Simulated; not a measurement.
Program: an electronic-structure code.

input.yaml

```yaml
accuracy: low
crystal:
  lattice:
    - [-3.2494, -5.628126, 0.0]
    - [4.8741, -2.814063, 0.0]
    - [0.0, 0.0, 5.2038]
  atoms:
    - { symbol: Zn, position: [0.45151087, 0.21394745, -0.15263882] }
    - { symbol: Zn, position: [0.53052906, 0.80927539, 0.59429728] }
    - { symbol: O, position: [0.5214483, 0.31572932, 0.49441612] }
    - { symbol: O, position: [0.51166348, 0.61101313, 0.95621886] }
    - { symbol: Zn, position: [0.28048329, 0.87098305, 0.04295256] }
    - { symbol: Zn, position: [0.21464495, 0.2119066, 0.40395731] }
    - { symbol: O, position: [0.2972166, 0.74558765, 0.37414231] }
    - { symbol: O, position: [0.13376041, 0.14173945, 0.73873153] }
    - { symbol: Zn, position: [0.06653466, 0.35823376, 0.01138721] }
    - { symbol: Zn, position: [0.03432766, 0.69690688, 0.49633226] }
    - { symbol: O, position: [-0.09643757, 0.39099869, 0.38925741] }
    - { symbol: O, position: [0.05804824, 0.67991541, 0.893764] }
    - { symbol: Zn, position: [0.79404142, 0.83916362, -0.0480233] }
    - { symbol: Zn, position: [0.82453346, 0.1077099, 0.56437822] }
    - { symbol: O, position: [0.76193387, 0.75840539, 0.30653661] }
    - { symbol: O, position: [0.78226525, 0.23098746, 0.98303343] }
    - { symbol: Ti, position: [0.64283966, 0.46443971, 0.22145043] }
basis:
  ecutwfc: 420.0
kpoints:
  mp_grid: { grid: [2, 2, 2] }
hamiltonian:
  xc: pbe
  pseudopotentials: { kind: paw, paw: { folder: soft_1 } }
scf:
  occupations: { method: fermi_dirac, width: 0.05 }
  lower_state_search: "off"
  max_iter: 52
md:
  timestep: 1000.0
  n_steps: 25
  ensemble: nvt_langevin
  temperature: 840.0
  initial_velocities: maxwell_boltzmann
  seed: 677280
  friction: 0.01
```

Run as:

```bash
$ dft run input.yaml --threads 1 --pin off --max-ram 3072MiB --backend cpu --events-out ev --progress --plain --runs-dir out
```

**Question.** What happens when this is run, and what is wrong with the input?

**Answer.** The time step is many times too long. The program accepted the input, but its numbers aren't properties of this system. The calculation hadn't finished when its time ran out.

```
md step     0: t =     0.00 fs  T =   790.6 K  F+E_penalty+E_count = -33590.53024547 eV  E_kin = 1.737254 eV  (13 SCF iters)
md step     1: t =  1000.00 fs  T = 6395272669.2 K  F+E_penalty+E_count = -33284.72979616 eV  E_kin = 14053099.952656 eV  (25 SCF iters)
```

The PBE dynamics run behind this (17 atoms in its input) was stopped at its time limit after 4.2 min of wall time on one thread of Arm Neoverse V2, with a peak memory of 0.49 GiB. The host was shared with other jobs. The program was a development build.
